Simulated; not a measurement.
**Al: interstitial O**

What does interstitial O do to the electrons of Al? The defect is relaxed in a supercell and its densities are compared with the perfect crystal's.

Program: an electronic-structure code. Level of theory: DFT PBE, scalar-relativistic, plane waves, PAW. These are calculated values, not measurements.

## 1. The system as given

Symmetry: P6_3/mmc, No. 194, hexagonal system. Conventional cell: a = 2.812 Å, b = 2.812 Å, c = 4.867 Å, α = 90.00°, β = 90.00°, γ = 120.00°. Around Al (site symmetry -6m2) lie 12 Al at 2.81 to 2.93 Å.

Coordinates:

```xyz
64
Lattice="-2.8125 -4.8713 9.7337 -2.8125 -4.8713 -9.7337 11.2498 0.0000 0.0000" Properties=species:S:1:pos:R:3 pbc="T T T"
Al    2.8125   -1.6238   -1.2167
Al    7.0311   -4.0594   -6.0836
Al    7.0311   -4.0594   -1.2167
Al    7.0311   -4.0594    3.6501
Al    2.8125   -6.4951    3.6501
Al    5.6249   -1.6238   -1.2167
Al    1.4062   -4.0594    3.6501
Al    0.0000   -6.4951   -6.0836
Al    0.0000   -6.4951   -1.2167
Al    0.0000   -6.4951    3.6501
Al   -4.2187   -8.9307   -1.2167
Al   -1.4062   -4.0594   -6.0836
Al   -1.4062   -4.0594   -1.2167
Al   -1.4062   -4.0594    3.6501
Al    5.6249   -6.4951   -1.2167
Al    5.6249   -6.4951    3.6501
Al    8.4374   -1.6238   -1.2167
Al    4.2187   -4.0594   -1.2167
Al    4.2187   -4.0594    3.6501
Al    4.2187   -8.9307   -1.2167
Al    2.8125   -6.4951   -6.0836
Al    2.8125   -6.4951   -1.2167
Al   -1.4062   -8.9307   -1.2167
Al    1.4062   -4.0594   -6.0836
Al    1.4062   -4.0594   -1.2167
Al   -2.8124   -6.4951   -6.0836
Al   -2.8124   -6.4951   -1.2167
Al   -2.8124   -6.4951    3.6501
Al    0.0000   -1.6238   -1.2167
Al    5.6249   -6.4951   -6.0836
Al    1.4062   -8.9307   -1.2167
Al    4.2187   -4.0594   -6.0836
Al    1.4062   -0.8119    1.2167
Al    5.6249   -3.2475   -3.6501
Al    5.6249   -3.2475    1.2167
Al    5.6249   -3.2475    6.0836
Al    1.4062   -5.6832    6.0836
Al    4.2187   -0.8119    1.2167
Al    0.0000   -3.2475    6.0836
Al   -1.4062   -5.6832   -3.6501
Al   -1.4062   -5.6832    1.2167
Al   -1.4062   -5.6832    6.0836
Al    5.6249   -8.1189    1.2167
Al    8.4374   -3.2475   -3.6501
Al    8.4374   -3.2475    1.2167
Al    8.4374   -3.2475    6.0836
Al    4.2187   -5.6832    1.2167
Al    4.2187   -5.6832    6.0836
Al    7.0311   -0.8119    1.2167
Al    2.8124   -3.2475    1.2167
Al    2.8124   -3.2475    6.0836
Al    2.8125   -8.1189    1.2167
Al    1.4062   -5.6832   -3.6501
Al    1.4062   -5.6832    1.2167
Al   -2.8125   -8.1189    1.2167
Al    0.0000   -3.2475   -3.6501
Al    0.0000   -3.2475    1.2167
Al    7.0311   -5.6832   -3.6501
Al    7.0311   -5.6832    1.2167
Al    7.0311   -5.6832    6.0836
Al    9.8436   -0.8119    1.2167
Al    4.2187   -5.6832   -3.6501
Al    0.0000   -8.1189    1.2167
Al    2.8124   -3.2475   -3.6501
```

The runs take a perfect supercell of 64 atoms; the defect goes to fractional position (0.000, 0.000, 0.500).

## 2. The perfect supercell

input.yaml

```yaml
crystal:
  lattice:
    - [-2.812455, -4.871316, 9.7337]
    - [-2.812455, -4.871316, -9.7337]
    - [11.249821, 0.0, 0.0]
  atoms:
    - { symbol: Al, position: [0.104167, 0.229167, 0.333334] }
    - { symbol: Al, position: [0.104167, 0.729167, 0.833334] }
    - { symbol: Al, position: [0.354167, 0.479167, 0.833334] }
    - { symbol: Al, position: [0.604167, 0.229167, 0.833334] }
    - { symbol: Al, position: [0.854167, 0.479167, 0.583334] }
    - { symbol: Al, position: [0.104167, 0.229167, 0.583334] }
    - { symbol: Al, position: [0.604167, 0.229167, 0.333334] }
    - { symbol: Al, position: [0.354167, 0.979167, 0.333334] }
    - { symbol: Al, position: [0.604167, 0.729167, 0.333334] }
    - { symbol: Al, position: [0.854167, 0.479167, 0.333334] }
    - { symbol: Al, position: [0.854167, 0.979167, 0.083334] }
    - { symbol: Al, position: [0.104167, 0.729167, 0.083334] }
    - { symbol: Al, position: [0.354167, 0.479167, 0.083334] }
    - { symbol: Al, position: [0.604167, 0.229167, 0.083334] }
    - { symbol: Al, position: [0.604167, 0.729167, 0.833334] }
    - { symbol: Al, position: [0.854167, 0.479167, 0.833334] }
    - { symbol: Al, position: [0.104167, 0.229167, 0.833334] }
    - { symbol: Al, position: [0.354167, 0.479167, 0.583334] }
    - { symbol: Al, position: [0.604167, 0.229167, 0.583334] }
    - { symbol: Al, position: [0.854167, 0.979167, 0.833334] }
    - { symbol: Al, position: [0.354167, 0.979167, 0.583334] }
    - { symbol: Al, position: [0.604167, 0.729167, 0.583334] }
    - { symbol: Al, position: [0.854167, 0.979167, 0.333334] }
    - { symbol: Al, position: [0.104167, 0.729167, 0.333334] }
    - { symbol: Al, position: [0.354167, 0.479167, 0.333334] }
    - { symbol: Al, position: [0.354167, 0.979167, 0.083334] }
    - { symbol: Al, position: [0.604167, 0.729167, 0.083334] }
    - { symbol: Al, position: [0.854167, 0.479167, 0.083334] }
    - { symbol: Al, position: [0.104167, 0.229167, 0.083334] }
    - { symbol: Al, position: [0.354167, 0.979167, 0.833334] }
    - { symbol: Al, position: [0.854167, 0.979167, 0.583334] }
    - { symbol: Al, position: [0.104167, 0.729167, 0.583334] }
    - { symbol: Al, position: [0.145833, 0.020833, 0.166666] }
    - { symbol: Al, position: [0.145833, 0.520833, 0.666666] }
    - { symbol: Al, position: [0.395833, 0.270833, 0.666666] }
    - { symbol: Al, position: [0.645833, 0.020833, 0.666666] }
    - { symbol: Al, position: [0.895833, 0.270833, 0.416666] }
    - { symbol: Al, position: [0.145833, 0.020833, 0.416666] }
    - { symbol: Al, position: [0.645833, 0.020833, 0.166666] }
    - { symbol: Al, position: [0.395833, 0.770833, 0.166666] }
    - { symbol: Al, position: [0.645833, 0.520833, 0.166666] }
    - { symbol: Al, position: [0.895833, 0.270833, 0.166666] }
    - { symbol: Al, position: [0.895833, 0.770833, 0.916666] }
    - { symbol: Al, position: [0.145833, 0.520833, 0.916666] }
    - { symbol: Al, position: [0.395833, 0.270833, 0.916666] }
    - { symbol: Al, position: [0.645833, 0.020833, 0.916666] }
    - { symbol: Al, position: [0.645833, 0.520833, 0.666666] }
    - { symbol: Al, position: [0.895833, 0.270833, 0.666666] }
    - { symbol: Al, position: [0.145833, 0.020833, 0.666666] }
    - { symbol: Al, position: [0.395833, 0.270833, 0.416666] }
    - { symbol: Al, position: [0.645833, 0.020833, 0.416666] }
    - { symbol: Al, position: [0.895833, 0.770833, 0.666666] }
    - { symbol: Al, position: [0.395833, 0.770833, 0.416666] }
    - { symbol: Al, position: [0.645833, 0.520833, 0.416666] }
    - { symbol: Al, position: [0.895833, 0.770833, 0.166666] }
    - { symbol: Al, position: [0.145833, 0.520833, 0.166666] }
    - { symbol: Al, position: [0.395833, 0.270833, 0.166666] }
    - { symbol: Al, position: [0.395833, 0.770833, 0.916666] }
    - { symbol: Al, position: [0.645833, 0.520833, 0.916666] }
    - { symbol: Al, position: [0.895833, 0.270833, 0.916666] }
    - { symbol: Al, position: [0.145833, 0.020833, 0.916666] }
    - { symbol: Al, position: [0.395833, 0.770833, 0.666666] }
    - { symbol: Al, position: [0.895833, 0.770833, 0.416666] }
    - { symbol: Al, position: [0.145833, 0.520833, 0.416666] }
basis:
  ecutwfc: 420
  fft_grid_basis: typed
kpoints:
  mp_grid: { grid: [2, 2, 2] }
hamiltonian:
  xc: pbe
  pseudopotentials: { kind: paw }
scf:
  occupations: { method: gaussian, width: 0.05 }
output:
  forces: true
  stress: false
  eigenvalues: true
  bader: false
  write_density: true
  volumetric_format: npy
```

On the command line:

```
$ dft run input.yaml --threads 4 --pin off --max-ram 10240MiB --backend cpu --events-out ev --progress --plain --runs-dir out
```

The log of the run, shortened:

```text
Warning: RAYON_NUM_THREADS=4 ignored (pool sized by the plan → 4); use --threads N
[...]
Pseudopotentials: kind: paw
Pseudopotential: Al, paw, valence charge 3, recommended cutoff 420 eV (normal), Al.paw
Functional definition: PBE
[...]
Crystal: 64 atoms, lattice volume = 1066.841 Å³
Basis set: ecut = 420 eV, 20787 PW (Γ), exchange–correlation on 160×160×160 points (8 copies of the dense FFT grid, shifted against one another)
Bands: 160, of which v1, the nominal top of the filled ones, is band 96 counted from 1 (95 counted from 0)
Symmetry: 256 space group operations
Space group: P63/mmc (ITA 194), of the structure as read, at distance tolerance 1.0e-4 Å
k-points: 5 of 8
[...]
SCF converged after 6 iterations
Free energy (F): -34397.058392 eV
[...]
E sigma→0 (E₀):  -34397.028287 eV
Entropy (-TS):   -0.060210 eV (-0.941 meV/atom)
Fermi energy:    7.739880 eV
[...]
--- Forces (eV/Å), atoms counted from 1 ---
  atom   1  Al     0.00696410    -0.00402073     0.00000000
  atom   2  Al     0.00696410    -0.00402073    -0.00000000
  atom   3  Al     0.00696410    -0.00402073     0.00000000
  atom   4  Al     0.00696410    -0.00402073     0.00000000
  atom   5  Al     0.00696410    -0.00402073     0.00000000
  atom   6  Al     0.00696410    -0.00402073    -0.00000000
  atom   7  Al     0.00696410    -0.00402073    -0.00000000
  atom   8  Al     0.00696410    -0.00402073     0.00000000
[...]
--- Band table (eV; the first three rows and the last of 5) ---
[...]
```

Wall time 18 s (4 threads of Arm Neoverse N1, shared host); peak memory 4 GiB.

## 3. Relaxing the defect cell

Atoms within 3.2 Å of the site are nudged at random by about 0.03 Å and given small starting moments, so that symmetry and spin can break.

Changes to input.yaml since step 2:

```diff
@@ -11,3 +11,3 @@
     - { symbol: Al, position: [0.854167, 0.479167, 0.583334] }
-    - { symbol: Al, position: [0.104167, 0.229167, 0.583334] }
+    - { symbol: Al, position: [0.1013354949, 0.2247689059, 0.579605588], spin: 0.5 }
     - { symbol: Al, position: [0.604167, 0.229167, 0.333334] }
@@ -28,3 +28,3 @@
     - { symbol: Al, position: [0.604167, 0.729167, 0.583334] }
-    - { symbol: Al, position: [0.854167, 0.979167, 0.333334] }
+    - { symbol: Al, position: [0.8544675226, 0.9800431513, 0.3329132374], spin: 0.5 }
     - { symbol: Al, position: [0.104167, 0.729167, 0.333334] }
@@ -36,3 +36,3 @@
     - { symbol: Al, position: [0.354167, 0.979167, 0.833334] }
-    - { symbol: Al, position: [0.854167, 0.979167, 0.583334] }
+    - { symbol: Al, position: [0.8519666466, 0.9802721226, 0.5836386623], spin: 0.5 }
     - { symbol: Al, position: [0.104167, 0.729167, 0.583334] }
@@ -43,3 +43,3 @@
     - { symbol: Al, position: [0.895833, 0.270833, 0.416666] }
-    - { symbol: Al, position: [0.145833, 0.020833, 0.416666] }
+    - { symbol: Al, position: [0.1438609834, 0.0193974281, 0.4187405287], spin: 0.5 }
     - { symbol: Al, position: [0.645833, 0.020833, 0.166666] }
@@ -54,3 +54,3 @@
     - { symbol: Al, position: [0.895833, 0.270833, 0.666666] }
-    - { symbol: Al, position: [0.145833, 0.020833, 0.666666] }
+    - { symbol: Al, position: [0.1406098369, 0.0190497775, 0.6639820467], spin: 0.5 }
     - { symbol: Al, position: [0.395833, 0.270833, 0.416666] }
@@ -68,4 +68,7 @@
     - { symbol: Al, position: [0.395833, 0.770833, 0.666666] }
-    - { symbol: Al, position: [0.895833, 0.770833, 0.416666] }
+    - { symbol: Al, position: [0.8971138686, 0.7767065534, 0.4165863712], spin: 0.5 }
     - { symbol: Al, position: [0.145833, 0.520833, 0.416666] }
+    - { symbol: O, position: [0.0021794434, 0.002003052, 0.5068331802], spin: 0.5 }
+magnetization:
+  spin_polarized: true
 basis:
@@ -83,5 +86,10 @@
   stress: false
-  eigenvalues: true
+  eigenvalues: false
   bader: false
-  write_density: true
+  write_density: false
   volumetric_format: npy
+  populations: true
+relax:
+  adjacent_minimum: "off"
+  max_steps: 30
+  f_tol: 0.05
```

On the command line:

```
$ dft run input.yaml --threads 4 --pin off --max-ram 10240MiB --backend cpu --events-out ev --progress --plain --runs-dir out
```

The log of the run:

```text
settings of this run that can trade accuracy for cost: output.eigenvalues: false. Do not mix this run's numbers with those of runs without the same settings; the input reference describes each key
Warning: RAYON_NUM_THREADS=4 ignored (pool sized by the plan → 4); use --threads N
Engine: dft, aarch64-unknown-linux-gnu
[... 2 set-up lines as earlier in the session ...]
Pseudopotential: O, paw, valence charge 6, recommended cutoff 420 eV (normal), O.paw
[... 1 set-up line as earlier in the session ...]
  parameter kappa = 0.804
  parameter beta = 0.06672455060314922
  exchange = pbe_x(kappa = kappa, mu = beta*pi^2/3)
  correlation = pbe_c(beta = beta)
Crystal: 65 atoms, lattice volume = 1066.841 Å³
Basis set: ecut = 420 eV, 20787 PW (Γ), exchange–correlation on 160×160×160 points (8 copies of the dense FFT grid, shifted against one another)
Bands: 166, of which v1, the nominal top of the filled ones, is band 99 counted from 1 (98 counted from 0)
Symmetry: 1 space group operations
Space group: P1 (ITA 1), of the structure as read, at distance tolerance 1.0e-4 Å
Magnetic group: BNS 1.1 (UNI 1), of the structure as read, at distance tolerance 1.0e-4 Å
k-points: 8
Non-local potential: Al, projectors of the file, l = 0: 2, l = 1: 2, l = 2: 1
Non-local potential: O, projectors of the file, l = 0: 2, l = 1: 2, l = 2: 1
PAW form: soft (Blöchl's): semilocal exchange-correlation on the pseudo side does not see the compensation charge
PAW one-centre angular grid: Al, 110 points (default); XC on 64 Gauss nodes
PAW one-centre angular grid: O, 110 points (default); XC on 64 Gauss nodes
Initial density: superposition of atomic densities (chi_scale 0.1, normalization cell, long waves kept (reshape's long-wave potential 0.69 eV rms))
Starting moments: Σ|m| = 3.5 μB on 7 of 65 sites
Initial wavefunctions: pseudopotential atomic-orbital guess
Functional: x = pbe(κ = 0.804, μ = 0.2195149727645171), c = pbe(β = 0.06672455060314922)
SCF iter   1: F=—  HF=-34983.320986 eV  |F-HF|=—  |Δ(HF+E_count)|=         —  Δρ=3.56e-2 (↑3.56e-2 ↓2.84e-2)  dr2=1.81e2  dr2_m=1.92e-1  M=1.066 μB ∫|m|=1.169 μB  β_m=0.30  ethr=3.10e-3  ⟨swp⟩=5.9  Hψ=12155  notcnv=0  defer=136
preconditioner: auto → Kerker (q_TF=auto, 2.061 Å⁻¹)  [metal: Δε(μ)=0.002 eV  Ē_g=6.847 eV  σ=0.050 eV  W_gap=0.02  n_scr=166 (ndim 8)  ℏωp=16.0 eV  f_vac=0.000  D(μ)=31.23/eV (n_scr^D=192)]
spin=Collinear: Kerker preconditioning applied to the charge; magnetization (m = ρ↑ − ρ↓) channel mixes plain (no charge-response kernel on spin).
SCF iter   2: F=—  HF=-34971.299714 eV  |F-HF|=—  |Δ(HF+E_count)|=    1.20e1  Δρ=1.43e-2 (↑1.43e-2 ↓1.22e-2)  dr2=4.77e1  dr2_m=1.75e-1  M=0.702 μB ∫|m|=0.788 μB  β_m=0.30  ethr=3.10e-3  ⟨swp⟩=3.8  Hψ=6263  notcnv=0  defer=831
SCF iter   3: F=—  HF=-34967.286630 eV  |F-HF|=—  |Δ(HF+E_count)|=    4.01e0  Δρ=1.00e-2 (↑1.00e-2 ↓8.40e-3)  dr2=2.08e1  dr2_m=9.90e-2  M=0.439 μB ∫|m|=0.618 μB  β_m=0.30  ethr=3.10e-3  ⟨swp⟩=2.0  Hψ=3206  notcnv=0  defer=903
SCF iter   4: F=—  HF=-34964.237936 eV  |F-HF|=—  |Δ(HF+E_count)|=    3.05e0  Δρ=3.73e-3 (↑3.28e-3 ↓3.73e-3)  dr2=1.44e0  dr2_m=5.74e-2  M=0.239 μB ∫|m|=0.460 μB  β_m=0.30  ethr=3.10e-3  ⟨swp⟩=3.1  Hψ=3738  notcnv=0  defer=909
SCF iter   5: F=—  HF=-34964.121677 eV  |F-HF|=—  |Δ(HF+E_count)|=   1.16e-1  Δρ=2.84e-3 (↑2.47e-3 ↓2.84e-3)  dr2=2.65e-1  dr2_m=3.23e-2  M=0.159 μB ∫|m|=0.376 μB  β_m=0.30  ethr=7.29e-4  ⟨swp⟩=2.6  Hψ=3127  notcnv=0  defer=915
SCF iter   6: F=—  HF=-34964.046019 eV  |F-HF|=—  |Δ(HF+E_count)|=   7.57e-2  Δρ=1.44e-3 (↑1.44e-3 ↓1.39e-3)  dr2=3.72e-2  dr2_m=1.85e-2  M=0.102 μB ∫|m|=0.297 μB  β_m=0.30  ethr=1.34e-4  ⟨swp⟩=2.4  Hψ=3954  notcnv=0  defer=915
SCF iter   7: F=—  HF=-34964.050693 eV  |F-HF|=—  |Δ(HF+E_count)|=   4.67e-3  Δρ=1.13e-3 (↑9.95e-4 ↓1.13e-3)  dr2=6.53e-3  dr2_m=1.05e-2  M=0.079 μB ∫|m|=0.237 μB  β_m=0.30  ethr=1.88e-5  ⟨swp⟩=1.6  Hψ=2772  notcnv=0  defer=915
[... 159 lines left out ...]
    - { symbol: Al, position: [0.8957277068211935, 0.774565060864864, 0.9191761335400332] }
    - { symbol: Al, position: [0.14587237857041452, 0.5230961112972481, 0.9157204754397912] }
    - { symbol: Al, position: [0.39819064993704173, 0.27701001313205126, 0.9190723473401927] }
    - { symbol: Al, position: [0.6465255279945799, 0.02369700592479812, 0.9157460952286872] }
    - { symbol: Al, position: [0.6443943238602944, 0.5222423724600614, 0.6669314735677538] }
    - { symbol: Al, position: [0.8954702686464217, 0.27575848411290427, 0.6660534381007321] }
    - { symbol: Al, position: [0.16856907005634103, 0.034276821098447915, 0.6740035837395275] }
    - { symbol: Al, position: [0.394497573167568, 0.2705260205420668, 0.4113392396818878] }
    - { symbol: Al, position: [0.643313266448009, 0.02453917912956538, 0.41413584459736075] }
    - { symbol: Al, position: [0.892853196638867, 0.7596205842267058, 0.6742113251783785] }
    - { symbol: Al, position: [0.39650294289613963, 0.7721902599224094, 0.4140328506837042] }
    - { symbol: Al, position: [0.6423558552707679, 0.5185638889354459, 0.41275582530462707] }
    - { symbol: Al, position: [0.8957572972742438, 0.7734824118379462, 0.16158360214873507] }
    - { symbol: Al, position: [0.14668646781810588, 0.5225735038233171, 0.16410864286866558] }
    - { symbol: Al, position: [0.39531590010379275, 0.2728991500428443, 0.16367522168203172] }
    - { symbol: Al, position: [0.3964375004688415, 0.7737978646001812, 0.9164895718131835] }
    - { symbol: Al, position: [0.6456070489706613, 0.5240470699502278, 0.9159693593846081] }
    - { symbol: Al, position: [0.8962696107765309, 0.2738252232627452, 0.9162796979382624] }
    - { symbol: Al, position: [0.14898137837020692, 0.023962732102946263, 0.91926819368602] }
    - { symbol: Al, position: [0.40020790396507455, 0.7742987457892934, 0.6661858435764765] }
    - { symbol: Al, position: [0.8936610261144613, 0.7581088679800065, 0.39789766746329386] }
    - { symbol: Al, position: [0.14690945689586668, 0.5197113992406273, 0.4130224230713294] }
    - { symbol: O, position: [-0.04549844127571545, -0.11905672493969979, 0.5815751104672955] }
--- Löwdin populations: 65 sites ---
  site symbol       q [e]    m [muB]
     0     Al      2.9522     0.0000
     1     Al      2.9476     0.0000
     2     Al      2.9533    -0.0000
     3     Al      2.9495     0.0000
     4     Al      2.9557     0.0000
     5     Al      2.9724     0.0000
     6     Al      2.9541     0.0000
     7     Al      2.9541     0.0000
     8     Al      2.9831    -0.0000
     9     Al      2.9475    -0.0000
    10     Al      2.9526    -0.0000
    11     Al      2.9614    -0.0000
    12     Al      2.9524    -0.0000
    13     Al      2.9614     0.0000
    14     Al      2.9534    -0.0000
    15     Al      2.9495     0.0000
    16     Al      2.9726    -0.0000
    17     Al      2.9445    -0.0000
    18     Al      2.9651     0.0000
    19     Al      2.9725    -0.0000
    20     Al      2.9555    -0.0000
    21     Al      2.9724    -0.0000
    22     Al      2.9833     0.0000
    23     Al      2.9472    -0.0000
    24     Al      2.9521    -0.0000
    25     Al      2.9519     0.0000
    26     Al      2.9561    -0.0000
    27     Al      2.9441     0.0000
    28     Al      2.9491    -0.0000
    29     Al      2.9475    -0.0000
    30     Al      2.7368    -0.0000
    31     Al      2.9823    -0.0000
    32     Al      2.9530    -0.0000
    33     Al      2.9564     0.0000
    34     Al      2.9420     0.0000
    35     Al      2.9546    -0.0000
    36     Al      2.9548    -0.0000
    37     Al      2.9730    -0.0000
    38     Al      2.9510    -0.0000
    39     Al      2.9512     0.0000
    40     Al      2.9436    -0.0000
    41     Al      2.9654    -0.0000
    42     Al      2.9500    -0.0000
    43     Al      2.9606     0.0000
    44     Al      2.9499    -0.0000
    45     Al      2.9605     0.0000
    46     Al      2.9419    -0.0000
    47     Al      2.9545    -0.0000
    48     Al      2.6901    -0.0000
    49     Al      2.9517     0.0000
    50     Al      2.9448    -0.0000
    51     Al      2.6905    -0.0000
    52     Al      2.9550     0.0000
    53     Al      2.9728    -0.0000
    54     Al      2.9435     0.0000
    55     Al      2.9656    -0.0000
    56     Al      2.9532    -0.0000
    57     Al      2.9448     0.0000
    58     Al      2.9654     0.0000
    59     Al      2.9447     0.0000
    60     Al      2.9788     0.0000
    61     Al      2.9566     0.0000
    62     Al      2.6869    -0.0000
    63     Al      2.9614     0.0000
    64      O      6.7817     0.0000
  spilling = 0.015235 (of n_electrons = 198.000000)
settings of this run that can trade accuracy for cost: output.eigenvalues: false. Do not mix this run's numbers with those of runs without the same settings; the input reference describes each key
```

Wall time 22 min (4 threads of Arm Neoverse N1, shared host); peak memory 5.3 GiB.

```
step  energy from step 1 (eV)  largest force component (eV/Å)
   1                    0.000                           1.421
   2                   -0.453                           0.652
   3                   -0.605                           0.247
   4                   -0.659                           0.206
   5                   -0.747                           0.235
   6                   -0.812                           0.124
   7                   -0.857                           0.217
   8                   -0.904                           0.307
   9                   -1.027                           0.352
  10                   -1.233                           0.400
  11                   -1.260                           1.183
  12                   -1.343                           0.063
  13                   -1.337                           0.086
  14                   -1.345                           0.022
```

(Continued in part 2 of 3.)
